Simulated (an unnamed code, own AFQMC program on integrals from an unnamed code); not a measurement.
**WGe (singlet): AFQMC on the coupled-cluster ladder, def2-TZVPP**

How near does AFQMC come to the top of the ladder for WGe (singlet)?

Computed with the unnamed code, Gaussian basis, and an in-house AFQMC program on its integrals; all values are calculated. Level: def2-TZVPP, frozen cores.

The runs, in order: CCSD(T) on RHF; PBE (unrestricted); CCSDT(Q) on RHF; r2SCAN (unrestricted); PBE0 (unrestricted); CCSD(T) on RHF; B3LYP (unrestricted); wB97M-V (unrestricted); B2PLYP (unrestricted); Phaseless AFQMC, single-determinant trial on RHF; UHF; CCSD(T) on UHF; CCSDT(Q) on UHF; Phaseless AFQMC, CISD trial on UHF; Phaseless AFQMC, single-determinant trial on UHF.

3 further runs of the same task are left out: 3 that didn't finish.

### 1 What is computed

The geometry is a PBE0/def2-TZVP stationary point (not a proven minimum). No spin-orbit coupling is included. Elements past krypton take def2 core potentials. The filled d shell of Ge may be among the frozen orbitals whatever the setting's name suggests; the logs give the count.

2 atoms, charge 0, spin multiplicity 1.

Atoms are counted from 1 here; the program's logs count them from 0.

Bond lengths: W1–Ge2 2.245 Å.

### 2 CCSD(T) on RHF

in.yaml reads:

```yaml
crystal:
  periodic: [false, false, false]
  atoms:
    - {symbol: W, position_ang: [0.000000, 0.000000, 0.000000]}
    - {symbol: Ge, position_ang: [0.000000, 0.000000, 2.245375]}
basis:
  gaussian: {orbitals: def2-TZVPP}
magnetization: {spin_polarized: false}
correlation: {method: ccsd_t, electrons: outside_noble_gas, hamiltonian_folder: ham}
```

Run with:

```console
$ dft run in.yaml --threads 1 --pin off --events-out ev --progress --plain --max-ram 16896MiB --backend cuda --devices 0, --max-vram 18GiB
```

The log of the run, cut to the lines that bear on the results:

```text
Functional definition: HF
  name "HF"
  cite "Fock, Z. Phys. 61, 126 (1930) doi:10.1007/BF01340294"
  parent pbe
[...]
694 factors; integrals over basis functions are off by at most 9.8e-4 eV
[...]
mean field -58274.37947009 eV, -2141.5439457325 hartree, gradient 4.4e-6 eV, S^2 0.000000; 20 other end points of the search recorded, 0 dependent functions left out; unrestricted orbitals would lower it
[...]
determinant -58274.37947009 eV, -2141.5439457325 hartree, with singles and doubles -58282.87926473 eV, -2141.8563074243 hartree
determinant -58274.36970623 eV, -2141.5435869176 hartree, with singles and doubles -58282.90679465 eV, -2141.8573191304 hartree
determinant -58274.07021720 eV, -2141.5325808985 hartree, with singles and doubles -58282.33144771 eV, -2141.8361755202 hartree
determinant -58273.97923583 eV, -2141.5292373951 hartree, with singles and doubles -58282.17554093 eV, -2141.8304460515 hartree
determinant -58273.46206575 eV, -2141.5102317452 hartree, with singles and doubles -58281.01987870 eV, -2141.7879762481 hartree
determinant -58273.37546178 eV, -2141.5070491077 hartree, with singles and doubles -58280.98972884 eV, -2141.7868682610 hartree
determinant -58274.37947009 eV, -2141.5439457325 hartree, with singles and doubles -58282.79910961 eV, -2141.8533617780 hartree
determinant -58274.36970623 eV, -2141.5435869176 hartree, with singles and doubles -58282.81483546 eV, -2141.8539396925 hartree
[...]
unrestricted determinant -58276.51438177 eV, -2141.6224022897 hartree, S^2 3.2188
18 core orbitals not correlated: weight in the atoms' cores, before any rotation towards them, 0.999 or more for the frozen orbitals, at most 0.001 for the correlated occupied ones
reference -58274.36970623 eV, -2141.5435869176 hartree; 5, 5 occupied and 81, 81 virtual orbitals, 694 factors
second order -8.83799113 eV of doubles, -0.00000000 eV of singles
cycle   1  -8.44512084 eV  change    8.4e-6 eV  update   6.7e-6
perturbative correction -0.96065390 eV, -0.0353033796 hartree
WARN: the results are in doubt because among natural orbitals full CI differs from the method by -0.106 eV
Total energy: -58283.77548097 eV, -2141.8892427638 hartree
In doubt: among natural orbitals full CI differs from the method by -0.106 eV
```

It took 57 s on 1 × NVIDIA H100 80GB HBM3 with 1 thread of AMD EPYC 7R13 (Zen 3), shared host; peak host memory 0.97 GiB.

From the report: correlation -9.4058 eV; T1 0.042; largest double amplitude 0.13. Mind the lines of doubt at the end of the log.

This run also writes the integrals to the folder ham.

### 3 PBE (unrestricted)

in.yaml reads:

```yaml
crystal:
  periodic: [false, false, false]
  atoms:
    - {symbol: W, position_ang: [0.000000, 0.000000, 0.000000]}
    - {symbol: Ge, position_ang: [0.000000, 0.000000, 2.245375]}
basis:
  gaussian: {orbitals: def2-TZVPP}
magnetization: {spin_polarized: true, initial_magnetization: 0}
hamiltonian: {xc: {name: PBE}}
output: {orbitals: {seedname: orbitals}}
```

Run with:

```console
$ dft run in.yaml --threads 1 --pin off --events-out ev --progress --plain --max-ram 5632MiB --backend cpu
```

The log of the run, cut to the lines that bear on the results:

```text
Functional definition: PBE
  name "PBE"
  cite "Perdew, Burke & Ernzerhof, Phys. Rev. Lett. 77, 3865 (1996) doi:10.1103/PhysRevLett.77.3865"
  parent pbe
[...]
693 factors; their error is unknown
[...]
mean field -58332.02540178 eV, -2143.6623946484 hartree, gradient 8.0e-6 eV, S^2 1.227773; 18 other end points of the search recorded, 0 dependent functions left out
reference -58332.02542944 eV, -2143.6623956650 hartree; 23, 23 occupied and 81, 81 virtual orbitals, 693 factors
Total energy: -58332.02542944 eV, -2143.6623956650 hartree
```

It took 60 s on 1 thread of AMD EPYC 7R13 (Zen 3), shared host; peak memory 0.72 GiB.

From the report: ⟨S²⟩ of the determinant 1.228 (pure singlet: 0.00). The determinant is far from a pure spin state, so its energy mixes those of several spin states (harmless only where they are near-degenerate, as at dissociation).

### 4 CCSDT(Q) on RHF

in.yaml reads:

```yaml
crystal:
  periodic: [false, false, false]
  atoms:
    - {symbol: W, position_ang: [0.000000, 0.000000, 0.000000]}
    - {symbol: Ge, position_ang: [0.000000, 0.000000, 2.245375]}
basis:
  gaussian: {orbitals: def2-TZVPP}
magnetization: {spin_polarized: false}
correlation: {method: ccsdt_q, electrons: outside_noble_gas}
```

Run with:

```console
$ dft run in.yaml --threads 1 --pin off --events-out ev --progress --plain --max-ram 16896MiB --backend cuda --devices 0, --max-vram 18GiB
```

The log of the run, cut to the lines that bear on the results:

```text
Functional definition: HF
  name "HF"
  cite "Fock, Z. Phys. 61, 126 (1930) doi:10.1007/BF01340294"
  parent pbe
[...]
1224 factors; integrals over basis functions are off by at most 1.5e-7 eV
[...]
mean field -58274.37949447 eV, -2141.5439466286 hartree, gradient 9.2e-6 eV, S^2 0.000000; 17 other end points of the search recorded, 0 dependent functions left out; unrestricted orbitals would lower it
[...]
determinant -58274.37949447 eV, -2141.5439466286 hartree, with singles and doubles -58282.87833423 eV, -2141.8562732290 hartree
determinant -58274.36973074 eV, -2141.5435878183 hartree, with singles and doubles -58282.90676446 eV, -2141.8573180209 hartree
determinant -58274.07023555 eV, -2141.5325815728 hartree, with singles and doubles -58282.33149107 eV, -2141.8361771138 hartree
[...]
determinant -58273.37548734 eV, -2141.5070500470 hartree, with singles and doubles -58280.98966324 eV, -2141.7868658505 hartree
determinant -58274.37949447 eV, -2141.5439466286 hartree, with singles and doubles -58282.79912126 eV, -2141.8533622060 hartree
determinant -58274.36973074 eV, -2141.5435878183 hartree, with singles and doubles -58282.81484952 eV, -2141.8539402091 hartree
[...]
unrestricted determinant -58276.51440910 eV, -2141.6224032942 hartree, S^2 3.2188
18 core orbitals not correlated: weight in the atoms' cores, before any rotation towards them, 0.999 or more for the frozen orbitals, at most 0.001 for the correlated occupied ones
reference -58274.36973074 eV, -2141.5435878183 hartree; 5, 5 occupied and 81, 81 virtual orbitals, 1224 factors
second order -8.83800249 eV of doubles, -0.00000000 eV of singles
cycle   1  -7.55980914 eV  change     1.3e0 eV  update   2.3e-1
[...]
cycle  29  -9.44502027 eV  change   -2.1e-7 eV  update   1.0e-6
perturbative correction -0.23817596 eV, -0.0087528051 hartree
Total energy: -58284.05292697 eV, -2141.8994387163 hartree
```

Run time: 94 s. Hardware: 1 × NVIDIA H100 80GB HBM3 with 1 thread of AMD EPYC 7R13 (Zen 3), shared host; peak host memory 1.1 GiB.

From the report: correlation -9.6832 eV; T1 0.046; largest double amplitude 0.26.

### 5 r2SCAN (unrestricted)

Edit in.yaml of step 4 so:

```diff
@@ -7,3 +7,3 @@
   gaussian: {orbitals: def2-TZVPP}
-magnetization: {spin_polarized: false}
-correlation: {method: ccsdt_q, electrons: outside_noble_gas}
+magnetization: {spin_polarized: true, initial_magnetization: 0}
+hamiltonian: {xc: {name: r2SCAN}}
```

Run with:

```console
$ dft run in.yaml --threads 1 --pin off --events-out ev --progress --plain --max-ram 5632MiB --backend cpu
```

The log of the run, cut to the lines that bear on the results:

```text
Functional definition: r2SCAN
  name "r2SCAN"
  cite "Furness, Kaplan, Ning, Perdew & Sun, J. Phys. Chem. Lett. 11, 8208 (2020) doi:10.1021/acs.jpclett.0c02405"
  cite "Furness, Kaplan, Ning, Perdew & Sun, J. Phys. Chem. Lett. 11, 9248 (2020) doi:10.1021/acs.jpclett.0c03077"
  parent r2scan
[...]
693 factors; their error is unknown
[...]
mean field -58339.92741878 eV, -2143.9527884169 hartree, gradient 4.1e-6 eV, S^2 1.455582; 20 other end points of the search recorded, 0 dependent functions left out
reference -58339.92743230 eV, -2143.9527889138 hartree; 23, 23 occupied and 81, 81 virtual orbitals, 693 factors
Total energy: -58339.92743230 eV, -2143.9527889138 hartree
```

Run time: 3.4 min. Hardware: 1 thread of AMD EPYC 7R13 (Zen 3), shared host; peak memory 0.72 GiB.

From the report: ⟨S²⟩ of the determinant 1.456 (pure singlet: 0.00). The determinant is far from a pure spin state, so its energy mixes those of several spin states (harmless only where they are near-degenerate, as at dissociation).

### 6 PBE0 (unrestricted)

Edit in.yaml of step 5 so:

```diff
@@ -8,2 +8,3 @@
 magnetization: {spin_polarized: true, initial_magnetization: 0}
-hamiltonian: {xc: {name: r2SCAN}}
+hamiltonian: {xc: {name: PBE0}}
+output: {orbitals: {seedname: orbitals}}
```

The command is unchanged.

The log of the run, cut to the lines that bear on the results:

```text
Functional definition: PBE0
  name "PBE0"
  cite "Adamo & Barone, J. Chem. Phys. 110, 6158 (1999) doi:10.1063/1.478522"
  cite "Perdew, Burke & Ernzerhof, Phys. Rev. Lett. 77, 3865 (1996) doi:10.1103/PhysRevLett.77.3865"
  parent pbe
[...]
801 factors; their error is unknown
[...]
mean field -58331.70397196 eV, -2143.6505823203 hartree, gradient 5.4e-6 eV, S^2 1.217508; 9 other end points of the search recorded, 0 dependent functions left out
reference -58331.70399261 eV, -2143.6505830795 hartree; 23, 23 occupied and 81, 81 virtual orbitals, 801 factors
Total energy: -58331.70399261 eV, -2143.6505830795 hartree
```

Run time: 34 s. Hardware: 1 thread of AMD EPYC 7R13 (Zen 3), shared host; peak memory 0.72 GiB.

From the report: ⟨S²⟩ of the determinant 1.218 (pure singlet: 0.00). The determinant is far from a pure spin state, so its energy mixes those of several spin states (harmless only where they are near-degenerate, as at dissociation).

### 7 CCSD(T) on RHF

in.yaml reads:

```yaml
crystal:
  periodic: [false, false, false]
  atoms:
    - {symbol: W, position_ang: [0.000000, 0.000000, 0.000000]}
    - {symbol: Ge, position_ang: [0.000000, 0.000000, 2.245375]}
basis:
  gaussian: {orbitals: "def2-QZVPP.json"}
magnetization: {spin_polarized: false}
correlation: {method: ccsd_t, electrons: outside_noble_gas}
```

Run with:

```console
$ dft run in.yaml --threads 1 --pin off --events-out ev --progress --plain --max-ram 16896MiB --backend cuda --devices 0, --max-vram 18GiB
```

The log of the run, cut to the lines that bear on the results:

```text
Functional definition: HF
  name "HF"
  cite "Fock, Z. Phys. 61, 126 (1930) doi:10.1007/BF01340294"
  parent pbe
[...]
1109 factors; integrals over basis functions are off by at most 1.2e-3 eV
[...]
mean field -58275.55762085 eV, -2141.5872419747 hartree, gradient 9.3e-6 eV, S^2 0.000000; 17 other end points of the search recorded, 0 dependent functions left out; unrestricted orbitals would lower it
[...]
determinant -58275.55762085 eV, -2141.5872419747 hartree, with singles and doubles -58284.43636262 eV, -2141.9135297163 hartree
determinant -58275.54992051 eV, -2141.5869589923 hartree, with singles and doubles -58284.45627504 eV, -2141.9142614843 hartree
determinant -58275.23793718 eV, -2141.5754938165 hartree, with singles and doubles -58283.86391893 eV, -2141.8924927988 hartree
determinant -58274.63727421 eV, -2141.5534198592 hartree, with singles and doubles -58282.58489603 eV, -2141.8454895741 hartree
[...]
determinant -58275.55762085 eV, -2141.5872419747 hartree, with singles and doubles -58284.26946075 eV, -2141.9073961858 hartree
determinant -58275.54992051 eV, -2141.5869589923 hartree, with singles and doubles -58284.28328546 eV, -2141.9079042345 hartree
[...]
unrestricted determinant -58277.70123883 eV, -2141.6660184822 hartree, S^2 2.7213
18 core orbitals not correlated: weight in the atoms' cores, before any rotation towards them, 0.999 or more for the frozen orbitals, at most 0.001 for the correlated occupied ones
reference -58275.54992051 eV, -2141.5869589923 hartree; 5, 5 occupied and 147, 147 virtual orbitals, 1109 factors
second order -9.26059152 eV of doubles, -0.00000000 eV of singles
cycle   1  -8.73335526 eV  change    9.7e-6 eV  update   6.2e-6
perturbative correction -1.01649990 eV, -0.0373556825 hartree
WARN: the results are in doubt because among natural orbitals full CI differs from the method by -0.107 eV
Total energy: -58285.29977568 eV, -2141.9452595609 hartree
In doubt: among natural orbitals full CI differs from the method by -0.107 eV
```

Wall time 2.5 min (1 × NVIDIA H100 80GB HBM3 with 1 thread of AMD EPYC 7R13 (Zen 3), shared host); peak host memory 1.2 GiB.

From the report: correlation -9.7499 eV; T1 0.042; largest double amplitude 0.13. The program marks this result as in doubt; its last lines say why.

### 8 B3LYP (unrestricted)

in.yaml reads:

```yaml
crystal:
  periodic: [false, false, false]
  atoms:
    - {symbol: W, position_ang: [0.000000, 0.000000, 0.000000]}
    - {symbol: Ge, position_ang: [0.000000, 0.000000, 2.245375]}
basis:
  gaussian: {orbitals: def2-TZVPP}
magnetization: {spin_polarized: true, initial_magnetization: 0}
hamiltonian: {xc: {name: B3LYP}}
```

Run with:

```console
$ dft run in.yaml --threads 1 --pin off --events-out ev --progress --plain --max-ram 5632MiB --backend cpu
```

The log of the run, cut to the lines that bear on the results:

```text
Functional definition: B3LYP
  name "B3LYP"
  cite "Stephens, Devlin, Chabalowski & Frisch, J. Phys. Chem. 98, 11623 (1994) doi:10.1021/j100096a001"
  cite "Becke, Phys. Rev. A 38, 3098 (1988) doi:10.1103/PhysRevA.38.3098"
  cite "Lee, Yang & Parr, Phys. Rev. B 37, 785 (1988) doi:10.1103/PhysRevB.37.785"
  cite "Vosko, Wilk & Nusair, Can. J. Phys. 58, 1200 (1980) doi:10.1139/p80-159"
[...]
769 factors; their error is unknown
[...]
mean field -58341.20504119 eV, -2143.9997401747 hartree, gradient 6.7e-6 eV, S^2 1.092442; 14 other end points of the search recorded, 0 dependent functions left out
reference -58341.20521578 eV, -2143.9997465906 hartree; 23, 23 occupied and 81, 81 virtual orbitals, 769 factors
Total energy: -58341.20521578 eV, -2143.9997465906 hartree
```

Run time: 55 s. Hardware: 1 thread of AMD EPYC 7R13 (Zen 3), shared host; peak memory 0.72 GiB.

From the report: ⟨S²⟩ of the determinant 1.092 (pure singlet: 0.00). The determinant is far from a pure spin state, so its energy mixes those of several spin states (harmless only where they are near-degenerate, as at dissociation).

### 9 wB97M-V (unrestricted)

Edit in.yaml of step 8 so:

```diff
@@ -8,2 +8,3 @@
 magnetization: {spin_polarized: true, initial_magnetization: 0}
-hamiltonian: {xc: {name: B3LYP}}
+hamiltonian: {xc: {name: wB97M-V}}
+output: {orbitals: {seedname: orbitals}}
```

Launched as before.

The log of the run, cut to the lines that bear on the results:

```text
Functional definition: wB97M-V
  name "wB97M-V"
  cite "Mardirossian & Head-Gordon, J. Chem. Phys. 144, 214110 (2016) doi:10.1063/1.4952647"
  cite "Becke, J. Chem. Phys. 107, 8554 (1997) doi:10.1063/1.475007"
  cite "Vydrov & Van Voorhis, J. Chem. Phys. 133, 244103 (2010) doi:10.1063/1.3521275"
  # Of w^i u^j: cxij and so on, Table III.
[...]
  gx(w, u) = 1 - cx + cx01*u + cx10*w
  gss(w, u) = css00 + css04*u^4 + css10*w + css20*w^2 + css43*w^4*u^3
  gos(w, u) = cos00 + cos10*w + (cos20 + cos21*u)*w^2 + (cos60 + cos61*u)*w^6
[...]
      + integral(e_c_pw_mod_opposite_spin*gos(b97_w_opposite, b97_u_opposite)) + vv10(b, c)
726 factors; their error is unknown
135 factors; integrals over basis functions are off by at most 8.1e-5 eV
[...]
mean field -58333.17785209 eV, -2143.7047464161 hartree, gradient 6.4e-6 eV, S^2 0.951427; 7 other end points of the search recorded, 0 dependent functions left out
reference -58333.17788529 eV, -2143.7047476364 hartree; 23, 23 occupied and 81, 81 virtual orbitals, 726 factors
Total energy: -58333.17788529 eV, -2143.7047476364 hartree
```

Run time: 1.9 min. Hardware: 1 thread of AMD EPYC 7R13 (Zen 3), shared host; peak memory 1.5 GiB.

From the report: ⟨S²⟩ of the determinant 0.951 (pure singlet: 0.00). The determinant is far from a pure spin state, so its energy mixes those of several spin states (harmless only where they are near-degenerate, as at dissociation).

### 10 B2PLYP (unrestricted)

Edit in.yaml of step 9 so:

```diff
@@ -8,3 +8,3 @@
 magnetization: {spin_polarized: true, initial_magnetization: 0}
-hamiltonian: {xc: {name: wB97M-V}}
-output: {orbitals: {seedname: orbitals}}
+hamiltonian: {xc: {name: B2PLYP}}
+correlation: {electrons: outside_noble_gas}
```

Launched as before.

The log of the run, cut to the lines that bear on the results:

```text
Functional definition: B2PLYP
  name "B2PLYP"
  cite "Grimme, J. Chem. Phys. 124, 034108 (2006) doi:10.1063/1.2148954"
  cite "Becke, Phys. Rev. A 38, 3098 (1988) doi:10.1103/PhysRevA.38.3098"
  cite "Lee, Yang & Parr, Phys. Rev. B 37, 785 (1988) doi:10.1103/PhysRevB.37.785"
[...]
694 factors; integrals over basis functions are off by at most 9.8e-4 eV
[...]
mean field -58320.03009828 eV, -2143.2215753755 hartree, gradient 6.3e-6 eV, S^2 1.562966; 20 other end points of the search recorded, 0 dependent functions left out
18 core orbitals not correlated: weight in the atoms' cores, before any rotation towards them, 0.999 or more for the frozen orbitals, at most 0.001 for the correlated occupied ones
reference -58320.03020973 eV, -2143.2215794713 hartree; 5, 5 occupied and 81, 81 virtual orbitals, 694 factors
second order -9.79549469 eV of doubles, -0.00000000 eV of singles
Total energy: -58322.67499330 eV, -2143.3187734746 hartree
```

Run time: 2.4 min. Hardware: 1 thread of AMD EPYC 7R13 (Zen 3), shared host; peak memory 1.5 GiB.

From the report: ⟨S²⟩ of the determinant 1.563 (pure singlet: 0.00). The determinant is far from a pure spin state, so its energy mixes those of several spin states (harmless only where they are near-degenerate, as at dissociation).

### 11 Phaseless AFQMC, single-determinant trial on RHF

It reads the integrals that the CCSD(T) run on this determinant wrote.

Run with:

```console
$ afqmc ham --method phaseless --trial hf --walkers 1800 --populations 20 --least-time 40 --time-step 0.005 --steps-per-block 20 --equilibration-blocks 160 --max-blocks 4000 --target-error 0.0009500000000000001 --factor-cut 1e-05 --seed 1022 --taylor-order 6
```

The log of the run:

```text
orbitals 86  electrons 5 5  factors 646 of 694
reference energy -2141.54358692 Eh
CCSD correlation -0.31035254 Eh in 16 cycles, weight of the determinant in the CISD state 0.7364
energy of the start -2141.543587 Eh
 block  time / (1/Eh)  mean weight  energy / Eh
     1     0.100  1.0010  -2141.596450
     2     0.200  1.0014  -2141.637351
     3     0.300  1.0014  -2141.672152
     4     0.400  1.0018  -2141.696339
     5     0.500  1.0014  -2141.719648
     6     0.600  1.0016  -2141.736628
     7     0.700  1.0005  -2141.753673
     8     0.800  1.0012  -2141.769316
     9     0.900  1.0008  -2141.784577
    10     1.000  1.0007  -2141.792706
    16     1.600  0.9998  -2141.834804
    31     3.100  1.0001  -2141.870085
    46     4.600  0.9995  -2141.870199
    61     6.100  0.9999  -2141.884660
    76     7.600  0.9999  -2141.896198
    91     9.100  0.9998  -2141.869338
   106    10.600  1.0001  -2141.875128
   121    12.100  1.0000  -2141.871214
   136    13.600  1.0001  -2141.891709
   151    15.100  0.9996  -2141.881272
   166    16.600  1.0002  -2141.874278
   181    18.100  1.0007  -2141.887846
   196    19.600  1.0000  -2141.879341
   211    21.100  1.0001  -2141.852066
   226    22.600  1.0004  -2141.894679
   241    24.100  1.0000  -2141.876370
   256    25.600  0.9997  -2141.870416
   271    27.100  1.0003  -2141.871374
   286    28.600  1.0003  -2141.867809
   301    30.100  1.0001  -2141.886766
   316    31.600  0.9995  -2141.878269
   331    33.100  1.0002  -2141.880834
   346    34.600  1.0009  -2141.881271
   361    36.100  1.0000  -2141.879332
   376    37.600  1.0005  -2141.871928
   391    39.100  0.9986  -2141.854500
   406    40.600  0.9999  -2141.872576
   421    42.100  1.0003  -2141.869887
   436    43.600  0.9990  -2141.854535
   451    45.100  1.0000  -2141.880097
   466    46.600  0.9997  -2141.870728
   481    48.100  1.0002  -2141.881800
   496    49.600  0.9998  -2141.871695
   511    51.100  0.9991  -2141.870423
   526    52.600  1.0003  -2141.861188
   541    54.100  0.9999  -2141.869847
   556    55.600  0.9992  -2141.872864
   571    57.100  0.9999  -2141.889422
   586    58.600  0.9997  -2141.861339
   601    60.100  0.9998  -2141.869927
   616    61.600  0.9998  -2141.863518
error from the spread of 20 populations
energy -2141.874010 +/- 0.001383 Eh
```

Energy -58283.3610 ± 0.0376 eV. Caveats: constraint bias not in the error; large difference.

(Continued in part 2 of 2.)
